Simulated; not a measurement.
# CO on a Ir(111) slab cut from the Fm-3m phase: a line through a two-coordinate scan, part 3 of 4

Aim: follow the energy of CO on a Ir(111) slab cut from the Fm-3m phase (12 atoms of substrate and one adsorbate in a 2 × 2 cell) along one coordinate, tilt of the C13-O14 axis from the surface normal, with the other held at height of C13 above the plane of Ir9 = 1.88 Å.

DFT PBE, scalar-relativistic, plane waves, PAW. The steps go on from the part before.

### 7 Point (45°, 1.88 Å)

Contents of input.yaml:

```yaml
crystal:
  lattice:
    - [5.4739356551, 0.0, 0.0]
    - [-2.7369678276, 4.740567336, 0.0]
    - [0.0, 0.0, 22.3428625878]
  atoms:
    - { symbol: Ir, position: [0.3333333333, 0.1666666667, 0.1790280894] }
    - { symbol: Ir, position: [0.3333333333, 0.6666666667, 0.1790280894] }
    - { symbol: Ir, position: [0.8333333333, 0.1666666667, 0.1790280894] }
    - { symbol: Ir, position: [0.8333333333, 0.6666666667, 0.1790280894] }
    - { symbol: Ir, position: [0.1666666667, 0.3333333333, 0.2762161752] }
    - { symbol: Ir, position: [0.1666666667, 0.8333333333, 0.2762161752] }
    - { symbol: Ir, position: [0.6666666667, 0.3333333333, 0.2762161752] }
    - { symbol: Ir, position: [0.6666666667, 0.8333333333, 0.2762161752] }
    - { symbol: Ir, position: [0.0, 0.0, 0.3734016872] }
    - { symbol: Ir, position: [0.0, 0.5, 0.3734016872] }
    - { symbol: Ir, position: [0.5, 0.0, 0.3734016872] }
    - { symbol: Ir, position: [0.5, 0.5, 0.3734016872] }
    - { symbol: C, position: [0.0, 0.0, 0.4575448892] }
    - { symbol: O, position: [0.0865132597, -0.0865132597, 0.4942565623] }
basis:
  ecutwfc: 420
kpoints:
  mp_grid: { grid: [6, 6, 1] }
hamiltonian:
  xc: pbe
scf:
  occupations: { method: gaussian, width: 0.1 }
output:
  forces: true
  eigenvalues: true
efield:
  axis: 3
  dipole_correction: true
  ramp_width: 0.04
```

Launch:

```console
dft run input.yaml --threads 4 --pin off --max-ram 12288MiB --backend cpu --events-out ev --progress --plain --runs-dir out
```

What it wrote:

```text
Warning: RAYON_NUM_THREADS=4 ignored (pool sized by the plan → 4); use --threads N
Engine: dft, aarch64-unknown-linux-gnu
Pseudopotentials: kind: paw
Pseudopotential: Ir, paw, valence charge 17, recommended cutoff 420 eV (normal), Ir.paw
Pseudopotential: C, paw, valence charge 4, recommended cutoff 420 eV (normal), C.paw
Pseudopotential: O, paw, valence charge 6, recommended cutoff 420 eV (normal), O.paw
Functional definition: PBE
  parameter kappa = 0.804
  parameter beta = 0.06672455060314922
  exchange = pbe_x(kappa = kappa, mu = beta*pi^2/3)
  correlation = pbe_c(beta = beta)
Crystal: 14 atoms, lattice volume = 579.787 Å³
Basis set: ecut = 420 eV, 11277 PW (Γ), exchange–correlation on 80×80×300 points (8 copies of the dense FFT grid, shifted against one another)
Bands: 129, of which v1, the nominal top of the filled ones, is band 107 counted from 1 (106 counted from 0)
Symmetry: 2 space group operations
Space group: Cm (ITA 8), of the structure as read, at distance tolerance 8.3e-5 Å
k-points: 13 of 36 (time reversal used)
Non-local potential: Ir, projectors of the file, l = 0: 3, l = 1: 2, l = 2: 2, l = 3: 1
Non-local potential: C, projectors of the file, l = 0: 2, l = 1: 2, l = 2: 1
Non-local potential: O, projectors of the file, l = 0: 2, l = 1: 2, l = 2: 1
PAW form: soft (Blöchl's): semilocal exchange-correlation on the pseudo side does not see the compensation charge
PAW one-centre angular grid: Ir, 590 points (default); XC on 64 Gauss nodes
PAW one-centre angular grid: C, 110 points (default); XC on 64 Gauss nodes
PAW one-centre angular grid: O, 110 points (default); XC on 64 Gauss nodes
Initial density: superposition of atomic densities (neutral atoms: chi_scale 0, normalization atom), corrected by the library's trained network
Initial wavefunctions: pseudopotential atomic-orbital guess
Functional: x = pbe(κ = 0.804, μ = 0.2195149727645171), c = pbe(β = 0.06672455060314922)
SCF iter   1: F=—  HF=-144033.740450 eV  |F-HF|=—  |Δ(HF+E_count)|=         —  Δρ=9.29e-3  dr2=3.54e0  ethr=1.77e-3  p=-0.049 e·Å  D=-1.53e-2 V/Å  ΔV_dip=0.34 eV  dr2_dipole=7.66e-1  V_vac-E_F(+/−)=5.57/5.23 eV  ⟨swp⟩=8.2  Hψ=7404  notcnv=0  defer=23
efield: sawtooth ramp at fractional position 0.8166 (placed from the atoms, in the widest stretch of the axis that holds none; the zero of the levels goes with the place), width 0.0400; the density the first Hamiltonian is built on has a dipole p = -0.049 e·Å; the dipole correction subtracts the counter field D = -1.53e-2 V/Å, which shifts the + side's vacuum level by +0.34 eV against the − side's; the planar-averaged density in the ramp window peaks in size at 5.0e-5 e/Å³
preconditioner: auto → LDOS  [metal: Δε(μ)=0.018 eV  Ē_g=6.556 eV  σ=0.100 eV  W_gap=0.10  n_scr=100 (ndim 8)  ℏωp=16.8 eV  f_vac=0.606  D(μ)=11.25/eV (n_scr^D=66)  β→1.0]
SCF iter   2: F=—  HF=-144033.720176 eV  |F-HF|=—  |Δ(HF+E_count)|=   2.03e-2  Δρ=6.59e-3  dr2=1.65e0  ethr=1.65e-3  p=0.015 e·Å  D=4.77e-3 V/Å  ΔV_dip=-0.11 eV  dr2_dipole=3.59e-1  V_vac-E_F(+/−)=5.23/5.33 eV  ⟨swp⟩=1.8  Hψ=1971  notcnv=0  defer=107
SCF iter   3: F=—  HF=-144033.670987 eV  |F-HF|=—  |Δ(HF+E_count)|=   4.92e-2  Δρ=1.11e-3  dr2=2.71e-2  ethr=7.71e-4  p=0.006 e·Å  D=1.91e-3 V/Å  ΔV_dip=-0.04 eV  dr2_dipole=3.78e-3  V_vac-E_F(+/−)=5.31/5.36 eV  ⟨swp⟩=1.3  Hψ=1541  notcnv=0  defer=131
SCF iter   4: F=—  HF=-144033.667995 eV  |F-HF|=—  |Δ(HF+E_count)|=   2.99e-3  Δρ=2.67e-4  dr2=8.77e-4  ethr=1.26e-5  p=0.011 e·Å  D=3.51e-3 V/Å  ΔV_dip=-0.08 eV  dr2_dipole=5.69e-5  V_vac-E_F(+/−)=5.30/5.38 eV  ⟨swp⟩=2.0  Hψ=2280  notcnv=0  defer=131
SCF iter   5: F=—  HF=-144033.668085 eV  |F-HF|=—  |Δ(HF+E_count)|=   8.98e-5  Δρ=8.76e-5  dr2=5.79e-5  ethr=4.10e-7  p=0.013 e·Å  D=4.06e-3 V/Å  ΔV_dip=-0.09 eV  dr2_dipole=4.49e-8  V_vac-E_F(+/−)=5.29/5.38 eV  ⟨swp⟩=2.2  Hψ=2296  notcnv=0  defer=131
SCF iter   6: F=—  HF=-144033.668605 eV  |F-HF|=—  |Δ(HF+E_count)|=   5.21e-4  Δρ=3.66e-5  dr2=2.08e-5  ethr=2.70e-8  p=0.013 e·Å  D=4.19e-3 V/Å  ΔV_dip=-0.09 eV  dr2_dipole=2.45e-6  V_vac-E_F(+/−)=5.29/5.38 eV  ⟨swp⟩=3.0  Hψ=3115  notcnv=0  defer=107
SCF iter   7: F=—  HF=-144033.668609 eV  |F-HF|=—  |Δ(HF+E_count)|=   3.92e-6  Δρ=1.85e-5  dr2=3.59e-6  ethr=9.72e-9  p=0.013 e·Å  D=4.21e-3 V/Å  ΔV_dip=-0.09 eV  dr2_dipole=2.08e-7  V_vac-E_F(+/−)=5.29/5.38 eV  ⟨swp⟩=2.0  Hψ=2286  notcnv=0  defer=107
SCF iter   8: F=—  HF=-144033.668610 eV  |F-HF|=—  |Δ(HF+E_count)|=   8.27e-7  Δρ=6.69e-6  dr2=8.55e-7  ethr=1.68e-9  p=0.014 e·Å  D=4.22e-3 V/Å  ΔV_dip=-0.09 eV  dr2_dipole=4.01e-9  V_vac-E_F(+/−)=5.29/5.38 eV  ⟨swp⟩=2.0  Hψ=2282  notcnv=0  defer=107
SCF iter   9: F=—  HF=-144033.668610 eV  |F-HF|=—  |Δ(HF+E_count)|=   1.22e-7  Δρ=3.13e-6  dr2=1.33e-7  ethr=4.00e-10  p=0.014 e·Å  D=4.22e-3 V/Å  ΔV_dip=-0.09 eV  dr2_dipole=2.91e-11  V_vac-E_F(+/−)=5.29/5.39 eV  ⟨swp⟩=2.2  Hψ=2360  notcnv=0  defer=107
SCF iter  10: F=-144033.668610 eV  HF=-144033.668610 eV  |F-HF|=5.54e-8  |Δ(HF+E_count)|=   5.85e-8  Δρ=1.15e-6  dr2=1.73e-8  ethr=4.67e-11  p=0.014 e·Å  D=4.22e-3 V/Å  ΔV_dip=-0.09 eV  dr2_dipole=1.79e-9  V_vac-E_F(+/−)=5.29/5.39 eV  ⟨swp⟩=16.8  Hψ=7782  notcnv=0
SCF 1 converged in 10 iterations: F = -144033.668610 eV  dr2 = 1.73e-8
SCF converged after 10 iterations
Free energy (F): -144033.668610 eV
Harris-Foulkes:  -144033.668610 eV  (|F-HF|=5.54e-8)
Internal energy: -144033.600144 eV  (E = F + TS)
E sigma→0 (E₀):  -144033.634377 eV
Entropy (-TS):   -0.068466 eV (-4.890 meV/atom)
Fermi energy:    4.147671 eV
Dipole field:    D = 0.004188 V/Å  (p = 0.013419 e·Å, saw-weighted, corrected)
Work function:   Φ+ = 5.2912 eV   Φ− = 5.3848 eV
Levels:          The Fermi level and band energies are counted from a zero that moves with the ramp; work functions are not
--- Per-component energies (eV) ---
  E_band       = -5391.014852
  E_kinetic    = 7715.315020
  E_local      = -297759.541096  (includes V_loc(G=0)·N_el)
  E_nonlocal   = 952.854744
  E_hartree    = 145129.033528
  E_xc         = -3322.216362
  E_vxc        = -3733.715230  (∫ρ·V_xc dr)
  E_paw        = -110938.079257  (= ΣΔE_a)
  E_vpaw       = -2825.067189  (= ΣTr[D̂ρ^β])
  E_aug_tail   = 0.003135  (compensation charges beyond the density's cutoff)
  E_efield     = 0.000028  (sawtooth field / dipole correction)
  E_vefield    = 1.019783  (∫n·V_field dr)
  E_ewald      = 114189.030115
  E_smearing   = -0.068466  (= −TS)
  E_closure    = 0.000000  (closes the sum)
  Σ components = -144033.668610   (vs F -144033.668610, Δ=0.00e0)
--- Forces (eV/Å), atoms counted from 1 ---
  atom   1  Ir    -0.11286233    -0.12019564     0.08575558
  atom   2  Ir    -0.02583477     0.01491571    -0.39426959
  atom   3  Ir     0.13982191    -0.08072622     0.03742644
  atom   4  Ir     0.04766131     0.15783947     0.08575558
  atom   5  Ir     0.01666839     0.26723760    -0.48436077
  atom   6  Ir    -0.01539259     0.00888692     0.21865670
  atom   7  Ir    -0.03409484     0.01968467     0.01802729
  atom   8  Ir    -0.22310036    -0.14805405    -0.48436077
  atom   9  Ir    -0.72594592     0.41912508     0.42600009
  atom  10  Ir    -0.09558977     0.00232755    -0.32895857
  atom  11  Ir    -0.04981061     0.08161939    -0.32895857
  atom  12  Ir     0.06429821    -0.03712259    -0.26103517
  atom  13  C      1.91698510    -1.10677186    -0.42693484
  atom  14  O     -0.90281461     0.52124026     1.83725886
  max |Σ_I F_I| component: 1.09e-5 eV/Å
--- Band table (eV; the first three rows and the last of 13) ---
  k-point 0: bands = ["-88.8486", "-88.7836", "-88.7628", "-88.7437", "-88.5915", "-88.1986", "-88.1687", "-88.1650", "-88.0939", "-88.0858", "-88.0689", "-88.0577", "-46.0089", "-45.9843", "-45.9621", "-45.9063", "-45.7863", "-45.7550", "-45.7327", "-45.6138", "-45.5560", "-45.5431", "-45.5223", "-45.4658", "-45.4552", "-45.3945", "-45.3860", "-45.3295", "-45.2863", "-45.2861", "-45.2394", "-45.0060", "-44.9873", "-44.9847", "-44.9643", "-44.9622", "-44.9357", "-44.9108", "-44.9107", "-44.8624", "-44.8533", "-44.8415", "-44.8406", "-44.8325", "-44.7840", "-44.7812", "-44.7722", "-44.7668", "-19.4418", "-6.2773", "-5.4952", "-3.8819", "-3.5348", "-3.4653", "-3.3154", "-3.3018", "-3.1426", "-2.9517", "-2.9415", "-2.6976", "-2.6872", "-2.5552", "-2.3431", "-2.2259", "-2.1219", "-1.9812", "-1.9686", "-1.9192", "-0.4757", "-0.4417", "-0.3884", "0.2522", "0.2657", "0.3103", "0.3462", "0.3484", "0.5198", "0.7323", "0.7431", "0.7692", "0.8502", "0.8508", "0.9066", "1.2953", "1.2962", "1.4575", "1.4773", "1.6846", "2.5303", "2.7076", "2.9147", "2.9402", "2.9613", "2.9904", "3.0305", "3.0344", "3.4971", "3.6962", "3.6992", "4.1355", "4.4598", "4.4753", "4.5137", "4.5793", "4.6568", "4.7856", "4.8228", "4.8997", "4.9908", "5.0117", "5.0254", "5.0476", "5.0663", "5.5555", "5.5570", "5.6269", "5.6891", "5.6922", "5.7205", "6.1088", "6.6933", "7.1229", "7.3362", "7.3430", "7.5781", "7.6278", "8.3422", "8.4957", "9.1342"]
  k-point 1: bands = ["-88.8477", "-88.7826", "-88.7641", "-88.7441", "-88.5914", "-88.1966", "-88.1693", "-88.1661", "-88.0922", "-88.0861", "-88.0703", "-88.0581", "-45.9892", "-45.9566", "-45.9358", "-45.8968", "-45.7834", "-45.7543", "-45.7284", "-45.6156", "-45.5769", "-45.5478", "-45.5276", "-45.4560", "-45.4454", "-45.4211", "-45.4001", "-45.3056", "-45.2697", "-45.2631", "-45.2215", "-45.0043", "-44.9986", "-44.9819", "-44.9619", "-44.9605", "-44.9509", "-44.9306", "-44.9079", "-44.8638", "-44.8611", "-44.8481", "-44.8405", "-44.8331", "-44.8167", "-44.8025", "-44.7904", "-44.7751", "-19.4417", "-6.1297", "-5.3744", "-3.6875", "-3.3902", "-3.2784", "-3.2291", "-3.1114", "-2.9837", "-2.8259", "-2.7919", "-2.6220", "-2.5855", "-2.4297", "-2.2584", "-2.1862", "-2.0730", "-1.8326", "-1.7109", "-1.6832", "-0.4736", "-0.4300", "-0.3890", "0.0618", "0.3426", "0.3615", "0.3828", "0.4035", "0.4830", "0.5157", "0.5478", "0.5892", "0.8143", "0.9824", "1.1018", "1.2306", "1.3111", "1.3836", "1.4804", "1.5097", "2.2732", "2.4243", "2.5720", "2.6762", "2.7631", "2.8554", "2.9108", "2.9332", "3.0731", "3.5224", "3.6178", "3.6798", "3.7502", "3.8784", "4.2504", "4.3226", "4.3623", "4.4140", "4.4466", "4.5308", "4.6408", "4.6775", "4.7505", "4.8511", "5.2038", "5.2236", "5.2495", "5.2869", "5.3594", "5.5055", "6.2922", "6.3793", "6.6705", "7.0254", "7.2608", "7.5383", "7.7986", "8.3416", "8.7057", "9.2039", "9.5139"]
  k-point 2: bands = ["-88.8460", "-88.7796", "-88.7680", "-88.7450", "-88.5912", "-88.1915", "-88.1724", "-88.1673", "-88.0878", "-88.0869", "-88.0743", "-88.0588", "-45.9471", "-45.8958", "-45.8838", "-45.8402", "-45.7806", "-45.7543", "-45.7201", "-45.6423", "-45.6271", "-45.5764", "-45.5290", "-45.5081", "-45.4357", "-45.4177", "-45.3956", "-45.2571", "-45.2263", "-45.1892", "-45.1714", "-45.0349", "-45.0014", "-44.9879", "-44.9802", "-44.9732", "-44.9593", "-44.9515", "-44.9160", "-44.8967", "-44.8886", "-44.8801", "-44.8615", "-44.8481", "-44.8388", "-44.8310", "-44.8120", "-44.7899", "-19.4415", "-5.9195", "-4.8675", "-3.5409", "-3.2776", "-2.9095", "-2.7317", "-2.6577", "-2.5876", "-2.5189", "-2.4051", "-2.3893", "-2.2866", "-2.1679", "-2.0297", "-1.8837", "-1.8114", "-1.4903", "-1.0616", "-1.0429", "-0.5471", "-0.5373", "-0.4904", "-0.3252", "-0.1934", "-0.0691", "0.0437", "0.3424", "0.4466", "0.6524", "0.6985", "0.9258", "0.9489", "1.0262", "1.0561", "1.0571", "1.1354", "1.2250", "1.3102", "1.5971", "1.8302", "1.8553", "2.0205", "2.1085", "2.1336", "2.1610", "2.1969", "2.4725", "2.5312", "2.6118", "2.6842", "2.8558", "3.3198", "3.4475", "3.4674", "3.6395", "3.7170", "3.7912", "3.8987", "3.9994", "4.1641", "4.3398", "4.3483", "4.5829", "4.7208", "4.9035", "5.0296", "5.1143", "5.1729", "5.8157", "6.7901", "6.9175", "7.0431", "7.2788", "7.6087", "7.7981", "8.1171", "8.6118", "9.5241", "9.7232", "10.1169"]
  k-point 12: bands = ["-88.8448", "-88.7832", "-88.7628", "-88.7480", "-88.5911", "-88.1842", "-88.1816", "-88.1650", "-88.0884", "-88.0873", "-88.0689", "-88.0637", "-45.9015", "-45.8818", "-45.8450", "-45.8106", "-45.7443", "-45.7362", "-45.7208", "-45.6997", "-45.6561", "-45.6359", "-45.5652", "-45.4729", "-45.4616", "-45.4123", "-45.3601", "-45.2299", "-45.1974", "-45.1615", "-45.0722", "-45.0592", "-45.0358", "-45.0054", "-44.9986", "-44.9862", "-44.9707", "-44.9614", "-44.9543", "-44.9426", "-44.8869", "-44.8653", "-44.8651", "-44.8504", "-44.8419", "-44.8380", "-44.8284", "-44.8068", "-19.4413", "-5.8667", "-4.0593", "-4.0248", "-3.3133", "-2.6718", "-2.6261", "-2.4424", "-2.2722", "-2.1106", "-2.0988", "-2.0691", "-2.0585", "-2.0017", "-1.8747", "-1.4601", "-1.3912", "-1.0648", "-0.9702", "-0.9503", "-0.9216", "-0.6416", "-0.6125", "-0.5688", "-0.3774", "-0.0746", "-0.0197", "0.4024", "0.5085", "0.6839", "0.7702", "0.8096", "0.8596", "0.8699", "0.9628", "1.1644", "1.1904", "1.1992", "1.2354", "1.2429", "1.2686", "1.2983", "1.3078", "1.4530", "1.5559", "2.0129", "2.0561", "2.4993", "2.5596", "2.6234", "2.6848", "2.8198", "2.9448", "3.0098", "3.0941", "3.1685", "3.2533", "3.5982", "3.7041", "3.7212", "3.7862", "3.8599", "4.2767", "4.5717", "4.8128", "4.8466", "4.9701", "5.2127", "5.2709", "6.2859", "6.3837", "6.7554", "7.1370", "7.3754", "7.6687", "8.4733", "8.5124", "9.0706", "9.1718", "9.7645", "10.4476"]
```

Wall time 21 s (4 threads of Arm Neoverse V2, shared host); peak memory 1.9 GiB.

Read from this run: work function 5.29 eV (top face), 5.38 eV (bottom face); dipole along +c 0.013 e·Å per cell.

### 8 Grid point (60°, 1.88 Å)

input.yaml: that of step 7 with these lines changed.

```diff
@@ -19,3 +19,3 @@
     - { symbol: C, position: [0.0, 0.0, 0.4575448892] }
-    - { symbol: O, position: [0.0865132597, -0.0865132597, 0.4942565623] }
+    - { symbol: O, position: [0.1059566711, -0.1059566711, 0.4835039622] }
 basis:
```

Launch:

```console
dft run input.yaml --threads 4 --pin off --max-ram 12288MiB --backend cpu --events-out ev --progress --plain --runs-dir out
```

What it wrote (excerpt; [...] marks lines left out):

```text
[...]
SCF converged after 10 iterations
Free energy (F): -144032.963116 eV
[...]
E sigma→0 (E₀):  -144032.926587 eV
Entropy (-TS):   -0.073059 eV (-5.219 meV/atom)
Fermi energy:    4.177437 eV
Dipole field:    D = 0.008977 V/Å  (p = 0.028765 e·Å, saw-weighted, corrected)
Work function:   Φ+ = 5.1811 eV   Φ− = 5.3817 eV
[...]
  atom   2  Ir    -0.04245771     0.02451297    -0.27886027
  atom   3  Ir     0.13829470    -0.07984448     0.02490839
  atom   4  Ir     0.05657289     0.16006447     0.06772585
  atom   5  Ir     0.00491950     0.28631120    -0.49657136
  atom   6  Ir     0.00859203    -0.00496061     0.24876311
  atom   7  Ir    -0.05376293     0.03104004     0.01122853
  atom   8  Ir    -0.24549302    -0.14741601    -0.49657136
[...]
--- Band table (eV; the first three rows and the last of 13) ---
[...]
```

Run time: 21 s. Hardware: 4 threads of Arm Neoverse V2, shared host; peak memory 1.9 GiB.

Read from this run: work function 5.18 eV (top face), 5.38 eV (bottom face); dipole along +c 0.029 e·Å per cell.

### 9 Grid point (75°, 1.88 Å)

input.yaml: that of step 8 with these lines changed.

```diff
@@ -19,3 +19,3 @@
     - { symbol: C, position: [0.0, 0.0, 0.4575448892] }
-    - { symbol: O, position: [0.1059566711, -0.1059566711, 0.4835039622] }
+    - { symbol: O, position: [0.1181793105, -0.1181793105, 0.4709822942] }
 basis:
```

Launch:

```console
dft run input.yaml --threads 4 --pin off --max-ram 12288MiB --backend cpu --events-out ev --progress --plain --runs-dir out
```

What it wrote (excerpt; [...] marks lines left out):

```text
[...]
SCF converged after 9 iterations
Free energy (F): -144032.109910 eV
[...]
E sigma→0 (E₀):  -144032.071299 eV
Entropy (-TS):   -0.077221 eV (-5.516 meV/atom)
Fermi energy:    4.204469 eV
Dipole field:    D = 0.012054 V/Å  (p = 0.038621 e·Å, saw-weighted, corrected)
Work function:   Φ+ = 5.0999 eV   Φ− = 5.3692 eV
[...]
  atom   2  Ir    -0.03507420     0.02025010    -0.17810039
  atom   3  Ir     0.12947594    -0.07475297     0.03493851
  atom   4  Ir     0.03517814     0.15844248     0.05223170
  atom   5  Ir    -0.03089369     0.24482903    -0.39179021
  atom   6  Ir     0.11581973    -0.06686855     0.06789375
  atom   7  Ir    -0.04642224     0.02680189    -0.00628599
  atom   8  Ir    -0.22747501    -0.09565979    -0.39179021
[...]
--- Band table (eV; the first three rows and the last of 13) ---
[...]
```

Wall time 21 s (4 threads of Arm Neoverse V2, shared host); peak memory 1.9 GiB.

From the log: work function 5.10 eV (top face), 5.37 eV (bottom face); dipole along +c 0.039 e·Å per cell.

(Continued in part 4 of 4.)
